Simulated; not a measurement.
# NiGe: one candidate structure, part 2 of 3

Aim: relax NiGe from this start, structure reported for this formula (Pnma, No. 62), and see where it ends.

DFT PBE, scalar-relativistic, plane waves, PAW.

## (3) The relaxation

Input file input.yaml:

```yaml
crystal:
  lattice:
    - [5.381, 0.0, 0.0]
    - [0.0, 3.428, 0.0]
    - [0.0, 0.0, 5.811]
  atoms:
    - { symbol: Ni, position: [0.995, 0.75, 0.19] }
    - { symbol: Ni, position: [0.005, 0.25, 0.81] }
    - { symbol: Ni, position: [0.505, 0.25, 0.69] }
    - { symbol: Ni, position: [0.495, 0.75, 0.31] }
    - { symbol: Ge, position: [0.812, 0.75, 0.583] }
    - { symbol: Ge, position: [0.188, 0.25, 0.417] }
    - { symbol: Ge, position: [0.688, 0.25, 0.083] }
    - { symbol: Ge, position: [0.312, 0.75, 0.917] }
basis:
  ecutwfc: 420
kpoints:
  mp_grid: { grid: [8, 12, 8] }
hamiltonian:
  xc: pbe
scf:
  occupations: { method: gaussian, width: 0.1 }
output:
  forces: true
  stress: true
  eigenvalues: true
relax:
  adjacent_minimum: "off"
  f_tol: 0.01
  max_steps: 80
  cell: { stress_tol: 0.05 }
```

Command:

```console
> dft run input.yaml --threads 1 --pin off --max-ram 2560MiB --backend cpu --events-out ev --progress --plain --runs-dir out
```

The program printed:

```text
Warning: RAYON_NUM_THREADS=1 ignored (pool sized by the plan → 1); use --threads N
Engine: dft, x86_64-unknown-linux-gnu
Pseudopotentials: kind: paw
Pseudopotential: Ni, paw, valence charge 18, recommended cutoff 420 eV (normal), Ni.paw
Pseudopotential: Ge, paw, valence charge 14, recommended cutoff 420 eV (normal), Ge.paw
Functional definition: PBE
  parameter kappa = 0.804
  parameter beta = 0.06672455060314922
  exchange = pbe_x(kappa = kappa, mu = beta*pi^2/3)
  correlation = pbe_c(beta = beta)
Crystal: 8 atoms, lattice volume = 107.190 Å³
Basis set: ecut = 420 eV, 2113 PW (Γ), exchange–correlation on 72×48×80 points (8 copies of the dense FFT grid, shifted against one another)
Bands: 77, of which v1, the nominal top of the filled ones, is band 64 counted from 1 (63 counted from 0)
Symmetry: 8 space group operations
Space group: Pnma (ITA 62), of the structure as read, at distance tolerance 4.8e-5 Å
k-points: 175 of 768
Non-local potential: Ni, projectors of the file, l = 0: 3, l = 1: 2, l = 2: 3, l = 3: 1
Non-local potential: Ge, projectors of the file, l = 0: 2, l = 1: 2, l = 2: 3, l = 3: 1
PAW form: soft (Blöchl's): semilocal exchange-correlation on the pseudo side does not see the compensation charge
PAW one-centre angular grid: Ni, 590 points (default); XC on 64 Gauss nodes
PAW one-centre angular grid: Ge, 590 points (default); XC on 64 Gauss nodes
Initial density: superposition of atomic densities (neutral atoms: chi_scale 0, normalization atom), corrected by the library's trained network
Initial wavefunctions: pseudopotential atomic-orbital guess
Functional: x = pbe(κ = 0.804, μ = 0.2195149727645171), c = pbe(β = 0.06672455060314922)
SCF iter   1: F=—  HF=-40541.219454 eV  |F-HF|=—  |Δ(HF+E_count)|=         —  Δρ=3.03e-3  dr2=3.06e-3  ethr=1.77e-3  ⟨swp⟩=5.2  Hψ=42796  notcnv=0  defer=352
preconditioner: auto → Kerker (q_TF=auto, 2.810 Å⁻¹)  [metal: Δε(μ)=0.027 eV  Ē_g=16.857 eV  σ=0.100 eV  W_gap=0.15  n_scr=38 (ndim 8)  ℏωp=35.1 eV  f_vac=0.000  D(μ)=2.27/eV (n_scr^D=10)]
SCF iter   2: F=—  HF=-40541.219136 eV  |F-HF|=—  |Δ(HF+E_count)|=   3.18e-4  Δρ=1.51e-3  dr2=9.21e-4  ethr=2.39e-6  ⟨swp⟩=2.0  Hψ=25698  notcnv=0  defer=371
SCF iter   3: F=—  HF=-40541.219301 eV  |F-HF|=—  |Δ(HF+E_count)|=   1.65e-4  Δρ=5.36e-4  dr2=2.66e-4  ethr=7.19e-7  ⟨swp⟩=2.0  Hψ=17158  notcnv=0  defer=371
SCF iter   4: F=—  HF=-40541.219273 eV  |F-HF|=—  |Δ(HF+E_count)|=   2.80e-5  Δρ=1.55e-4  dr2=3.23e-5  ethr=2.08e-7  ⟨swp⟩=2.1  Hψ=14901  notcnv=0  defer=371
SCF iter   5: F=—  HF=-40541.219300 eV  |F-HF|=—  |Δ(HF+E_count)|=   2.75e-5  Δρ=3.48e-5  dr2=1.35e-6  ethr=2.53e-8  ⟨swp⟩=2.1  Hψ=16794  notcnv=0  defer=371
SCF iter   6: F=—  HF=-40541.219300 eV  |F-HF|=—  |Δ(HF+E_count)|=   6.36e-8  Δρ=1.26e-5  dr2=1.14e-7  ethr=1.06e-9  ⟨swp⟩=2.0  Hψ=21327  notcnv=0  defer=371
SCF iter   7: F=-40541.219300 eV  HF=-40541.219300 eV  |F-HF|=5.41e-8  |Δ(HF+E_count)|=   6.97e-9  Δρ=6.96e-6  dr2=3.05e-8  ethr=7.81e-11  ⟨swp⟩=8.7  Hψ=54218  notcnv=0
SCF 1 converged in 7 iterations: F = -40541.219300 eV  dr2 = 3.05e-8
relax step   1: F+E_penalty+E_count = -40541.21930013 eV  Δ(F+E_penalty+E_count) = +0.000e0 eV  max|allowed force component| = 1.425e-1 eV/Å  Δτ_max = 0.0000 Å  P = +3.599 GPa  Ω = 107.190 Å³  (7 SCF iters, dr2 threshold 1.00e-7 eV, accepted)
Crystal: 8 atoms, lattice volume = 109.037 Å³
Basis set: ecut = 420 eV, 2151 PW (Γ), exchange–correlation on 72×48×80 points (8 copies of the dense FFT grid, shifted against one another)
Initial density: handed on by an earlier stage of this run
Initial wavefunctions: those handed on with the density
iter 1 solved again at ethr=1.49e-6 eV; its pass at ethr=3.10e-3 eV (dr2=1.90e-3 eV) is discarded
SCF iter   1: F=—  HF=-40541.249479 eV  |F-HF|=—  |Δ(HF+E_count)|=         —  Δρ=1.53e-3  dr2=1.75e-3  ethr=1.49e-6  ⟨swp⟩=2.0  Hψ=65247  notcnv=0
preconditioner: auto → Kerker (q_TF=auto, 2.802 Å⁻¹)  [metal: Δε(μ)=0.042 eV  Ē_g=16.764 eV  σ=0.100 eV  W_gap=0.23  n_scr=38 (ndim 8)  ℏωp=34.8 eV  f_vac=0.000  D(μ)=2.32/eV (n_scr^D=10)]
SCF iter   2: F=—  HF=-40541.249336 eV  |F-HF|=—  |Δ(HF+E_count)|=   1.44e-4  Δρ=8.97e-4  dr2=8.00e-4  ethr=1.36e-6  ⟨swp⟩=1.0  Hψ=13475  notcnv=0
SCF iter   3: F=—  HF=-40541.249225 eV  |F-HF|=—  |Δ(HF+E_count)|=   1.11e-4  Δρ=1.80e-4  dr2=5.23e-5  ethr=6.25e-7  ⟨swp⟩=2.5  Hψ=19575  notcnv=0
SCF iter   4: F=—  HF=-40541.249228 eV  |F-HF|=—  |Δ(HF+E_count)|=   3.31e-6  Δρ=7.05e-5  dr2=4.44e-6  ethr=4.08e-8  ⟨swp⟩=2.0  Hψ=20208  notcnv=0
SCF iter   5: F=—  HF=-40541.249226 eV  |F-HF|=—  |Δ(HF+E_count)|=   1.80e-6  Δρ=2.95e-5  dr2=8.14e-7  ethr=3.47e-9  ⟨swp⟩=2.0  Hψ=19836  notcnv=0
SCF iter   6: F=-40541.249227 eV  HF=-40541.249227 eV  |F-HF|=4.33e-8  |Δ(HF+E_count)|=   1.90e-7  Δρ=1.06e-5  dr2=1.12e-7  ethr=6.25e-10  ⟨swp⟩=4.5  Hψ=45798  notcnv=0
SCF 2 converged in 6 iterations: F = -40541.249227 eV  dr2 = 1.12e-7
relax step   2: F+E_penalty+E_count = -40541.24922658 eV  Δ(F+E_penalty+E_count) = -2.993e-2 eV  max|allowed force component| = 8.288e-2 eV/Å  Δτ_max = 0.0136 Å  P = +1.062 GPa  Ω = 109.037 Å³  energy of the carried Pulay correction = -6.503e-4 eV  (6 SCF iters, dr2 threshold 8.00e-7 eV, accepted)
Crystal: 8 atoms, lattice volume = 109.835 Å³
iter 1 solved again at ethr=4.54e-7 eV; its pass at ethr=3.10e-3 eV (dr2=5.81e-4 eV) is discarded
SCF iter   1: F=—  HF=-40541.254055 eV  |F-HF|=—  |Δ(HF+E_count)|=         —  Δρ=9.98e-4  dr2=5.41e-4  ethr=4.54e-7  ⟨swp⟩=2.1  Hψ=56895  notcnv=0
preconditioner: auto → Kerker (q_TF=auto, 2.799 Å⁻¹)  [metal: Δε(μ)=0.024 eV  Ē_g=16.715 eV  σ=0.100 eV  W_gap=0.14  n_scr=38 (ndim 8)  ℏωp=34.7 eV  f_vac=0.000  D(μ)=2.37/eV (n_scr^D=10)]
SCF iter   2: F=—  HF=-40541.254003 eV  |F-HF|=—  |Δ(HF+E_count)|=   5.18e-5  Δρ=5.63e-4  dr2=2.29e-4  ethr=4.23e-7  ⟨swp⟩=1.0  Hψ=13475  notcnv=0
SCF iter   3: F=—  HF=-40541.253967 eV  |F-HF|=—  |Δ(HF+E_count)|=   3.59e-5  Δρ=9.93e-5  dr2=1.30e-5  ethr=1.79e-7  ⟨swp⟩=2.4  Hψ=20111  notcnv=0
SCF iter   4: F=—  HF=-40541.253966 eV  |F-HF|=—  |Δ(HF+E_count)|=   7.89e-7  Δρ=3.80e-5  dr2=1.17e-6  ethr=1.02e-8  ⟨swp⟩=2.0  Hψ=19801  notcnv=0
iter 5 did not close the SCF: its close was put off for the readings that it lacked (scf_convergence_deferred on its scf_iter line)
SCF iter   5: F=-40541.253965 eV  HF=-40541.253966 eV  |F-HF|=6.18e-8  |Δ(HF+E_count)|=   5.03e-7  Δρ=1.48e-5  dr2=2.68e-7  ethr=9.11e-10  ⟨swp⟩=2.0  Hψ=21820  notcnv=0
SCF iter   6: F=-40541.253966 eV  HF=-40541.253966 eV  |F-HF|=1.23e-8  |Δ(HF+E_count)|=   1.79e-8  Δρ=6.35e-6  dr2=5.08e-8  ethr=2.09e-10  ⟨swp⟩=2.3  Hψ=43892  notcnv=0
SCF 3 converged in 6 iterations: F = -40541.253966 eV  dr2 = 5.08e-8
relax step   3: F+E_penalty+E_count = -40541.25396554 eV  Δ(F+E_penalty+E_count) = -4.739e-3 eV  max|allowed force component| = 2.844e-2 eV/Å  Δτ_max = 0.0087 Å  P = -0.033 GPa  Ω = 109.835 Å³  energy of the carried Pulay correction = -9.278e-4 eV  (6 SCF iters, dr2 threshold 8.00e-7 eV, accepted)
[... 11 lines left out ...]
relax step   4: F+E_penalty+E_count = -40541.25436597 eV  Δ(F+E_penalty+E_count) = -4.004e-4 eV  max|allowed force component| = 6.896e-3 eV/Å  Δτ_max = 0.0046 Å  P = -0.076 GPa  Ω = 109.864 Å³  energy of the carried Pulay correction = -9.379e-4 eV  (6 SCF iters, dr2 threshold 5.05e-8 eV, accepted)
[... 12 lines left out ...]
relax step   5: F+E_penalty+E_count = -40541.25453124 eV  Δ(F+E_penalty+E_count) = -1.653e-4 eV  max|allowed force component| = 3.567e-3 eV/Å  Δτ_max = 0.0029 Å  P = -0.023 GPa  Ω = 109.829 Å³  energy of the carried Pulay correction = -9.258e-4 eV  (6 SCF iters, dr2 threshold 6.21e-8 eV, accepted)
[... 11 lines left out ...]
relax step   6: F+E_penalty+E_count = -40541.25456799 eV  Δ(F+E_penalty+E_count) = -3.675e-5 eV  max|allowed force component| = 1.570e-3 eV/Å  Δτ_max = 0.0013 Å  P = -0.002 GPa  Ω = 109.823 Å³  energy of the carried Pulay correction = -9.237e-4 eV  (6 SCF iters, dr2 threshold 8.10e-9 eV, accepted)
Basis set: ecut = 420 eV, 2155 PW (Γ), exchange–correlation on 80×48×80 points (8 copies of the dense FFT grid, shifted against one another)
Initial wavefunctions: pseudopotential atomic-orbital guess (no wavefunctions were taken with the density)
iter 1 solved again at ethr=1.12e-7 eV; its pass at ethr=3.10e-3 eV (dr2=1.43e-4 eV) is discarded
SCF iter   1: F=—  HF=-40541.250323 eV  |F-HF|=—  |Δ(HF+E_count)|=         —  Δρ=1.06e-3  dr2=2.62e-5  ethr=1.12e-7  ⟨swp⟩=3.0  Hψ=80783  notcnv=0
SCF iter   2: F=—  HF=-40541.254139 eV  |F-HF|=—  |Δ(HF+E_count)|=   3.82e-3  Δρ=5.37e-4  dr2=6.67e-6  ethr=2.04e-8  ⟨swp⟩=2.0  Hψ=15003  notcnv=0
SCF iter   3: F=—  HF=-40541.255424 eV  |F-HF|=—  |Δ(HF+E_count)|=   1.29e-3  Δρ=1.42e-5  dr2=5.98e-8  ethr=5.21e-9  ⟨swp⟩=1.9  Hψ=14129  notcnv=0
SCF iter   4: F=—  HF=-40541.255424 eV  |F-HF|=—  |Δ(HF+E_count)|=   4.53e-7  Δρ=2.50e-6  dr2=3.35e-9  ethr=4.67e-11  ⟨swp⟩=2.0  Hψ=23125  notcnv=0
SCF iter   5: F=—  HF=-40541.255424 eV  |F-HF|=—  |Δ(HF+E_count)|=   1.04e-8  Δρ=1.46e-6  dr2=2.15e-9  ethr=2.61e-12  ⟨swp⟩=2.0  Hψ=22920  notcnv=0
SCF iter   6: F=—  HF=-40541.255424 eV  |F-HF|=—  |Δ(HF+E_count)|=  5.09e-11  Δρ=8.52e-7  dr2=9.01e-10  ethr=1.68e-12  ⟨swp⟩=1.0  Hψ=13475  notcnv=0
SCF iter   7: F=—  HF=-40541.255424 eV  |F-HF|=—  |Δ(HF+E_count)|=  2.91e-11  Δρ=3.05e-7  dr2=1.37e-10  ethr=1.00e-12  ⟨swp⟩=1.0  Hψ=13475  notcnv=0
SCF iter   8: F=-40541.255424 eV  HF=-40541.255424 eV  |F-HF|=7.28e-12  |Δ(HF+E_count)|=    0.00e0  Δρ=7.45e-8  dr2=4.77e-12  ethr=1.00e-12  ⟨swp⟩=4.0  Hψ=38730  notcnv=0
SCF 7 converged in 8 iterations: F = -40541.255424 eV  dr2 = 4.77e-12
relax step   7: F+E_penalty+E_count = -40541.25542411 eV  Δ(F+E_penalty+E_count) = -8.561e-4 eV  max|allowed force component| = 1.569e-3 eV/Å  Δτ_max = 0.0000 Å  P = -0.006 GPa  Ω = 109.823 Å³  stress off target by 1.42e-2 GPa  SCF on the basis re-selected at this cell (its energy is not comparable with the rows above)  (8 SCF iters)
basis re-selected at this cell: Δ(F+E_penalty+E_count) = -8.561e-4 eV, ΔP = -0.003 GPa vs the last step (what re-selecting the basis moved, of the pressure what is left beyond the Pulay correction that the steps carried, after the strain that the cell walked since its last selection, with what the two solves' SCF thresholds leave and, on support functions, any second-order correction that the steps lacked; it is no measure of the basis error at this ecutwfc). The dense FFT grid was sized anew with the basis: this SCF ran on 40×24×40 points, the steps before it on 36×24×40, so part of this shift can come from that change (see relax.cell in the input reference). This SCF's stress stands 1.42e-2 GPa from its target on what of the cell is left free (relax.cell.stress_tol is 5.00e-2 GPa) and its largest allowed force component is 1.57e-3 eV/Å (relax.f_tol is 1.00e-2 eV/Å): within both
SCF converged after 8 iterations
Free energy (F): -40541.255424 eV
Harris-Foulkes:  -40541.255424 eV  (|F-HF|=7.28e-12)
Internal energy: -40541.243208 eV  (E = F + TS)
E sigma→0 (E₀):  -40541.249316 eV
Entropy (-TS):   -0.012216 eV (-1.527 meV/atom)
Fermi energy:    15.051259 eV
--- Per-component energies (eV) ---
  E_band       = -1622.200230
  E_kinetic    = 1585.924073
  E_local      = -23658.148828  (includes V_loc(G=0)·N_el)
  E_nonlocal   = 4225.546808
  E_hartree    = 10149.044520
  E_xc         = -644.436398
  E_vxc        = -700.096967  (∫ρ·V_xc dr)
  E_paw        = -14609.763169  (= ΣΔE_a)
  E_vpaw       = -3373.517440  (= ΣTr[D̂ρ^β])
  E_aug_tail   = 0.003273  (compensation charges beyond the density's cutoff)
  E_ewald      = -17589.413487
  E_smearing   = -0.012216  (= −TS)
  E_closure    = -0.000000  (closes the sum)
  Σ components = -40541.255424   (vs F -40541.255424, Δ=0.00e0)
--- Forces (eV/Å), atoms counted from 1 ---
  atom   1  Ni     0.00156946     0.00000000    -0.00097123
  atom   2  Ni    -0.00156946    -0.00000000     0.00097123
  atom   3  Ni    -0.00156946     0.00000000    -0.00097123
  atom   4  Ni     0.00156946    -0.00000000     0.00097123
  atom   5  Ge     0.00030976     0.00000000     0.00059188
  atom   6  Ge    -0.00030976    -0.00000000    -0.00059188
  atom   7  Ge    -0.00030976    -0.00000000     0.00059188
  atom   8  Ge     0.00030976     0.00000000    -0.00059188
  max |Σ_I F_I| component: 3.47e-18 eV/Å
--- Stress (GPa, compression-positive) ---
       -0.014194      -0.000000      -0.000000
       -0.000000       0.000742      -0.000000
       -0.000000      -0.000000      -0.003878
  P = ⅓ Tr σ = -0.0058 GPa (-0.058 kbar)
--- Band table (eV; the first three rows and the last of 175) ---
  k-point 0: bands = ["-88.4348", "-88.4330", "-88.4325", "-88.4306", "-48.8736", "-48.8699", "-48.8641", "-48.8548", "-48.8494", "-48.8452", "-48.8370", "-48.8341", "-48.8281", "-48.8251", "-48.8224", "-48.8209", "-9.6251", "-9.6131", "-9.6070", "-9.6043", "-9.5881", "-9.5701", "-9.5686", "-9.5645", "-9.5587", "-9.5569", "-9.5524", "-9.5433", "-9.5418", "-9.5380", "-9.5356", "-9.5283", "-9.5275", "-9.5271", "-9.5242", "-9.5237", "2.2698", "5.4188", "6.4491", "6.6680", "8.8641", "9.4267", "11.2407", "11.5206", "11.6430", "11.7000", "11.7930", "11.9885", "12.0399", "12.4453", "12.4772", "12.6406", "12.7908", "13.0379", "13.1475", "13.1675", "13.2788", "13.2875", "13.3617", "13.4018", "13.4118", "13.9968", "14.2033", "14.2347", "15.6478", "15.8337", "18.8938", "19.0481", "19.3699", "19.5580", "19.6874", "20.7050", "21.5894", "21.6254", "22.0200", "22.3390", "23.9334"]
  k-point 1: bands = ["-88.4348", "-88.4332", "-88.4322", "-88.4307", "-48.8735", "-48.8702", "-48.8637", "-48.8553", "-48.8490", "-48.8453", "-48.8370", "-48.8342", "-48.8280", "-48.8252", "-48.8223", "-48.8210", "-9.6247", "-9.6135", "-9.6068", "-9.6042", "-9.5877", "-9.5715", "-9.5678", "-9.5635", "-9.5590", "-9.5565", "-9.5526", "-9.5428", "-9.5414", "-9.5390", "-9.5350", "-9.5294", "-9.5288", "-9.5264", "-9.5242", "-9.5236", "2.3353", "5.0686", "6.6956", "6.6995", "8.7892", "9.6865", "11.0286", "11.5128", "11.6617", "11.6891", "11.7153", "12.0447", "12.0487", "12.4667", "12.4679", "12.6130", "12.8078", "13.0395", "13.1362", "13.1570", "13.1980", "13.2602", "13.3072", "13.3991", "13.5811", "13.9187", "14.2476", "14.4345", "15.8159", "15.9686", "18.3001", "19.1037", "19.3768", "19.4130", "19.5492", "20.7080", "21.5909", "21.7330", "22.2727", "22.3993", "23.9508"]
  k-point 2: bands = ["-88.4347", "-88.4336", "-88.4319", "-88.4308", "-48.8732", "-48.8707", "-48.8627", "-48.8565", "-48.8482", "-48.8456", "-48.8367", "-48.8346", "-48.8275", "-48.8255", "-48.8222", "-48.8211", "-9.6234", "-9.6148", "-9.6063", "-9.6041", "-9.5865", "-9.5743", "-9.5665", "-9.5606", "-9.5597", "-9.5556", "-9.5530", "-9.5418", "-9.5413", "-9.5404", "-9.5333", "-9.5318", "-9.5308", "-9.5258", "-9.5244", "-9.5240", "2.5308", "4.4503", "6.7893", "7.0039", "8.7497", "10.2608", "10.4741", "11.5451", "11.5647", "11.7130", "11.7553", "12.0657", "12.1631", "12.5102", "12.5270", "12.5491", "12.7429", "12.9384", "13.0528", "13.0868", "13.1229", "13.2389", "13.3823", "13.3992", "13.7370", "13.8129", "14.3049", "14.9144", "16.1163", "16.2568", "17.5814", "18.3508", "18.9027", "19.5243", "20.0187", "20.7103", "21.5684", "22.0269", "22.2296", "22.5409", "23.7310"]
  k-point 174: bands = ["-88.4327", "-88.4327", "-88.4327", "-88.4327", "-48.8659", "-48.8659", "-48.8659", "-48.8659", "-48.8365", "-48.8365", "-48.8365", "-48.8365", "-48.8303", "-48.8303", "-48.8303", "-48.8303", "-9.6092", "-9.6092", "-9.6092", "-9.6092", "-9.5744", "-9.5744", "-9.5744", "-9.5744", "-9.5483", "-9.5483", "-9.5483", "-9.5483", "-9.5345", "-9.5345", "-9.5345", "-9.5345", "-9.5212", "-9.5212", "-9.5212", "-9.5212", "6.1734", "6.1734", "6.1734", "6.1734", "9.1094", "9.1094", "9.1094", "9.1094", "11.9639", "11.9639", "11.9639", "11.9639", "12.2356", "12.2356", "12.2356", "12.2356", "12.9029", "12.9029", "12.9029", "12.9029", "13.2922", "13.2922", "13.2922", "13.2922", "13.5357", "13.5357", "13.5357", "13.5357", "17.4498", "17.4498", "17.4498", "17.4498", "18.2244", "18.2244", "18.2244", "18.2244", "21.0491", "21.0491", "21.0491", "21.0491", "22.1221"]
--- Relaxed structure (6 steps of the walk, 6 accepted, 1 SCFs on fresh bases) ---
  F+E_penalty+E_count = -40541.25542411 eV   max|allowed force component| = 1.569e-3 eV/Å   (the final SCF, on the basis selected at the relaxed cell)
  cell:  # Å, volume = 109.8230 Å³
    - [5.393103022669354, 0.0, 0.0]
    - [0.0, 3.4832537575253455, 0.0]
    - [0.0, 0.0, 5.846145839717332]
  atoms:
    - { symbol: Ni, position: [0.9943256276741187, 0.75, 0.19059217692168193] }
    - { symbol: Ni, position: [0.00567437232588144, 0.25000000000000006, 0.8094078230783182] }
    - { symbol: Ni, position: [0.5056743723258816, 0.25000000000000006, 0.690592176921682] }
    - { symbol: Ni, position: [0.4943256276741185, 0.75, 0.3094078230783181] }
    - { symbol: Ge, position: [0.809970095975331, 0.75, 0.5874852114256885] }
    - { symbol: Ge, position: [0.19002990402466885, 0.25000000000000006, 0.4125147885743115] }
    - { symbol: Ge, position: [0.6900299040246688, 0.25000000000000006, 0.08748521142568852] }
    - { symbol: Ge, position: [0.30997009597533115, 0.75, 0.9125147885743118] }
```

It took 11 min on 1 thread of Intel Xeon Platinum 8259CL at 2.50GHz (Skylake/Cascade Lake), shared host; peak memory 1.2 GiB.

The steps of the relaxation:

| step | E - E(step 1) (eV/cell) | largest force component (eV/Å) | pressure (GPa) | volume (Å³) |
| --- | --- | --- | --- | --- |
| 1 | 0.0000 | 0.1425 | 3.60 | 107.19 |
| 2 | -0.0299 | 0.0829 | 1.06 | 109.04 |
| 3 | -0.0347 | 0.0284 | -0.03 | 109.83 |
| 4 | -0.0351 | 0.0069 | -0.08 | 109.86 |
| 5 | -0.0352 | 0.0036 | -0.02 | 109.83 |
| 6 | -0.0353 | 0.0016 | 0.00 | 109.82 |
| 7 | -0.0361 | 0.0016 | -0.01 | 109.82 |

Step 1 is the start. Step 7 repeats the geometry before it on a plane-wave basis chosen anew for that cell, so its energy need not be comparable with the rows above.

|  | before | after | change |
| --- | --- | --- | --- |
| a (Å) | 5.381 | 5.393 | +0.2 % |
| b (Å) | 3.428 | 3.483 | +1.6 % |
| c (Å) | 5.811 | 5.846 | +0.6 % |
| volume (Å³/atom) | 13.40 | 13.73 | +2.5 % |
| shortest distance (Å) | 2.329 | 2.354 | +1.0 % |
| space group (0.01 Å) | Pnma | Pnma | same |

Forces and stress were held to the start's 8 operations: a distortion of lower symmetry was not tested.

(Part 2 of 3 ends here.)
